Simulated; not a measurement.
# BH₃Br (doublet): one geometry, many settings at distance Br1–H2 along a hydrogen transfer = 1.663 Å

What do other methods and options give for BH₃Br (doublet) at this geometry, and how long do they take?

The runs use an electronic-structure code, Gaussian basis; the settings change from run to run.

16 further runs of the same task are left out: 9 for a known fault of the program, 1 for a mislabelled method, 6 that didn't finish.

**1. The geometry**

The geometry derives from fragments relaxed apart (PBE0/def2-TZVP) and kept rigid, so it is no stationary point. A hydrogen atom is moved between rigid fragments. No spin-orbit coupling is included. The filled d shell of Br may be among the frozen orbitals whatever the setting's name suggests; the logs give the count.

5 atoms, charge 0, spin multiplicity 2.

Atoms are counted from 1 here; the program's logs count them from 0.

Bond lengths: Br1–H2 1.663 Å, H2–B3 1.267 Å, B3–H4 1.191 Å, B3–H5 1.191 Å. Angles: Br1–H2–B3 180.0°, H2–B3–H4 115.3°, H2–B3–H5 115.3°, H4–B3–H5 129.4°.

**2. CASCI(5,3)/6-31G**

Contents of in.yaml:

```yaml
crystal:
  periodic: [false, false, false]
  atoms:
    - {symbol: Br, position_ang: [-0.429760, 0.000000, 0.000000]}
    - {symbol: H, position_ang: [1.233240, 0.000000, 0.000000]}
    - {symbol: B, position_ang: [2.500240, 0.000000, 0.000000]}
    - {symbol: H, position_ang: [3.009313, 0.000000, 1.077008]}
    - {symbol: H, position_ang: [3.009313, 0.000000, -1.077008]}
basis:
  gaussian: {orbitals: 6-31G, point_charges: [{charge: 1.00, position_ang: [6.167, 0.062, 0.202]}]}
magnetization: {spin_polarized: false, initial_magnetization: 1}
correlation: {active_space: {window: {electrons: 5, orbitals: 3}, fixed_orbitals: true}}
```

Command:

```sh
$ dft run in.yaml --threads 1 --pin off --events-out ev --progress --plain --max-ram 2393MiB
```

The log of the run:

```text
Functional definition: HF
  name "HF"
  cite "Fock, Z. Phys. 61, 126 (1930) doi:10.1007/BF01340294"
  parent pbe
  exchange = exact_x
  correlation = 0
481 factors; integrals over basis functions are off by at most 6.7e-4 eV
mean field evaluation 1: about -70704.0046 eV, gradient 1.3e1 eV
mean field evaluation 2: about -70704.0020 eV, gradient 1.3e1 eV
mean field evaluation 4: about -70705.2458 eV, gradient 2.0e0 eV
mean field evaluation 8: about -70705.3135 eV, gradient 9.3e-2 eV
mean field evaluation 16: about -70704.5159 eV, gradient 3.8e0 eV
mean field evaluation 32: about -70705.2591 eV, gradient 3.4e0 eV
mean field -70705.31357342 eV, -2598.3723480405 hartree, gradient 6.7e-6 eV, S^2 0.750000; 5 other end points of the search recorded, 0 dependent functions left out
reference -70705.31357342 eV, -2598.3723480405 hartree; 22, 21 occupied and 22, 23 virtual orbitals, 481 factors
state -70705.31357342 eV, -2598.3723480405 hartree
Total energy: -70705.31357342 eV, -2598.3723480405 hartree
```

It took 0.75 s on 1 thread of Intel Xeon 6975P-C, shared host.

From the report: 3 determinants; active occupations 2.00, 2.00, 1.00. With so small a space the active step adds no correlation: the energy is the mean field's.

**3. BCCD/6-31G***

Edit in.yaml of step 2 so:

```diff
@@ -9,4 +9,5 @@
 basis:
-  gaussian: {orbitals: 6-31G, point_charges: [{charge: 1.00, position_ang: [6.167, 0.062, 0.202]}]}
+  gaussian: {orbitals: "6-31G*"}
 magnetization: {spin_polarized: false, initial_magnetization: 1}
-correlation: {active_space: {window: {electrons: 5, orbitals: 3}, fixed_orbitals: true}}
+hamiltonian: {xc: {name: B3LYP}}
+correlation: {method: bccd, electrons: outside_noble_gas}
```

The command is unchanged.

The log of the run (excerpt; [...] marks lines left out):

```text
Functional definition: B3LYP
  name "B3LYP"
  cite "Stephens, Devlin, Chabalowski & Frisch, J. Phys. Chem. 98, 11623 (1994) doi:10.1021/j100096a001"
  cite "Becke, Phys. Rev. A 38, 3098 (1988) doi:10.1103/PhysRevA.38.3098"
  cite "Lee, Yang & Parr, Phys. Rev. B 37, 785 (1988) doi:10.1103/PhysRevB.37.785"
  cite "Vosko, Wilk & Nusair, Can. J. Phys. 58, 1200 (1980) doi:10.1139/p80-159"
[...]
566 factors; integrals over basis functions are off by at most 7.5e-4 eV
[...]
mean field -70761.68244621 eV, -2600.4438659070 hartree, gradient 1.8e-6 eV, S^2 0.750000; 0 other end points of the search recorded, 0 dependent functions left out
[...]
15 core orbitals not correlated: weight in the atoms' cores, before any rotation towards them, 1.000 or more for the frozen orbitals, at most 0.000 for the correlated occupied ones
reference -70706.66275820 eV, -2598.4219296664 hartree; 7, 6 occupied and 34, 35 virtual orbitals, 566 factors
second order -5.20476486 eV of doubles, -0.26286883 eV of singles
cycle   1  -5.96660064 eV  change   -5.0e-1 eV  update   5.2e-2
[...]
cycle  10  -6.14759464 eV  change    3.3e-6 eV  update   6.8e-6
Total energy: -70712.81035284 eV, -2598.6478496024 hartree
```

Wall time 2.6 s (1 thread of Intel Xeon 6975P-C, shared host).

From the report: correlation -6.1476 eV; largest double amplitude 0.05.

**4. BCCD on ROHF/def2-mTZVP**

Edit in.yaml of step 3 so:

```diff
@@ -9,5 +9,4 @@
 basis:
-  gaussian: {orbitals: "6-31G*"}
+  gaussian: {orbitals: def2-mTZVP}
 magnetization: {spin_polarized: false, initial_magnetization: 1}
-hamiltonian: {xc: {name: B3LYP}}
 correlation: {method: bccd, electrons: outside_noble_gas}
```

Same command.

The log of the run (excerpt; [...] marks lines left out):

```text
Functional definition: HF
  name "HF"
  cite "Fock, Z. Phys. 61, 126 (1930) doi:10.1007/BF01340294"
  parent pbe
[...]
603 factors; integrals over basis functions are off by at most 1.1e-3 eV
[...]
mean field -70715.57417138 eV, -2598.7494180606 hartree, gradient 3.1e-6 eV, S^2 0.750000; 3 other end points of the search recorded, 0 dependent functions left out
[...]
determinant -70715.57417138 eV, -2598.7494180606 hartree, with singles and doubles -70721.90634403 eV, -2598.9821211133 hartree
determinant -70713.76213432 eV, -2598.6828269267 hartree, with singles and doubles -70719.92950377 eV, -2598.9094735737 hartree
determinant -70713.72069067 eV, -2598.6813039009 hartree, with singles and doubles -70719.88619780 eV, -2598.9078821085 hartree
determinant -70712.54294277 eV, -2598.6380224637 hartree, with singles and doubles -70719.33180119 eV, -2598.8875084090 hartree
15 core orbitals not correlated: weight in the atoms' cores, before any rotation towards them, 1.000 or more for the frozen orbitals, at most 0.000 for the correlated occupied ones
reference -70715.57417138 eV, -2598.7494180606 hartree; 7, 6 occupied and 42, 43 virtual orbitals, 603 factors
second order -5.42511253 eV of doubles, -0.10000159 eV of singles
cycle   1  -6.31922597 eV  change   -3.3e-1 eV  update   2.0e-2
[...]
cycle   8  -6.33431704 eV  change   -8.2e-6 eV  update   1.5e-5
Total energy: -70721.90848842 eV, -2598.9821999182 hartree
```

Run time: 4.5 s. Hardware: 1 thread of Intel Xeon 6975P-C, shared host.

From the report: correlation -6.3343 eV; largest double amplitude 0.05.

**5. CCSD(T) on ROHF/def2-mTZVP**

Edit in.yaml of step 4 so:

```diff
@@ -11,2 +11,2 @@
 magnetization: {spin_polarized: false, initial_magnetization: 1}
-correlation: {method: bccd, electrons: outside_noble_gas}
+correlation: {method: ccsd_t, electrons: outside_noble_gas}
```

The command is unchanged.

The log of the run (excerpt; [...] marks lines left out):

```text
Functional definition: HF
  name "HF"
  cite "Fock, Z. Phys. 61, 126 (1930) doi:10.1007/BF01340294"
  parent pbe
[...]
603 factors; integrals over basis functions are off by at most 1.1e-3 eV
[...]
mean field -70715.57417138 eV, -2598.7494180606 hartree, gradient 3.1e-6 eV, S^2 0.750000; 3 other end points of the search recorded, 0 dependent functions left out
[...]
determinant -70715.57417138 eV, -2598.7494180606 hartree, with singles and doubles -70721.90634403 eV, -2598.9821211133 hartree
determinant -70713.76213432 eV, -2598.6828269267 hartree, with singles and doubles -70719.92950377 eV, -2598.9094735737 hartree
determinant -70713.72069067 eV, -2598.6813039009 hartree, with singles and doubles -70719.88619780 eV, -2598.9078821085 hartree
determinant -70712.54294277 eV, -2598.6380224637 hartree, with singles and doubles -70719.33180119 eV, -2598.8875084090 hartree
15 core orbitals not correlated: weight in the atoms' cores, before any rotation towards them, 1.000 or more for the frozen orbitals, at most 0.000 for the correlated occupied ones
reference -70715.57417138 eV, -2598.7494180606 hartree; 7, 6 occupied and 42, 43 virtual orbitals, 603 factors
second order -5.42511253 eV of doubles, -0.10000159 eV of singles
cycle   1  -6.31655488 eV  change   -3.3e-1 eV  update   1.9e-2
[...]
cycle   8  -6.33802244 eV  change   -7.0e-6 eV  update   1.2e-5
perturbative correction -0.14360580 eV, -0.0052774158 hartree
Total energy: -70722.05579962 eV, -2598.9876135048 hartree
```

Wall time 4.2 s (1 thread of Intel Xeon 6975P-C, shared host).

From the report: correlation -6.4816 eV; T1 0.018; largest double amplitude 0.05.

**6. All runs side by side**

```
                                   level         correlated  functions  energy (eV)    time
CASCI(5,3)/6-31G (beside a point charge)                            44  -70705.3136  0.75 s
         BCCD/6-31G* (on B3LYP orbitals)  outside noble gas         56  -70712.8104   2.6 s
                 BCCD on ROHF/def2-mTZVP  outside noble gas         64  -70721.9085   4.5 s
              CCSD(T) on ROHF/def2-mTZVP  outside noble gas         64  -70722.0558   4.2 s
```

**7. Results**

```
quantity                                             value
    runs                                                 4
quickest  CASCI(5,3)/6-31G (beside a point charge), 0.75 s
 slowest                    BCCD on ROHF/def2-mTZVP, 4.5 s
```

In words: Total energies in different bases, with other cores or another treatment of relativity can't be set against each other. BCCD on ROHF/def2-mTZVP took 6 times as long as CASCI(5,3)/6-31G (beside a point charge); the jobs differ in more than the method.
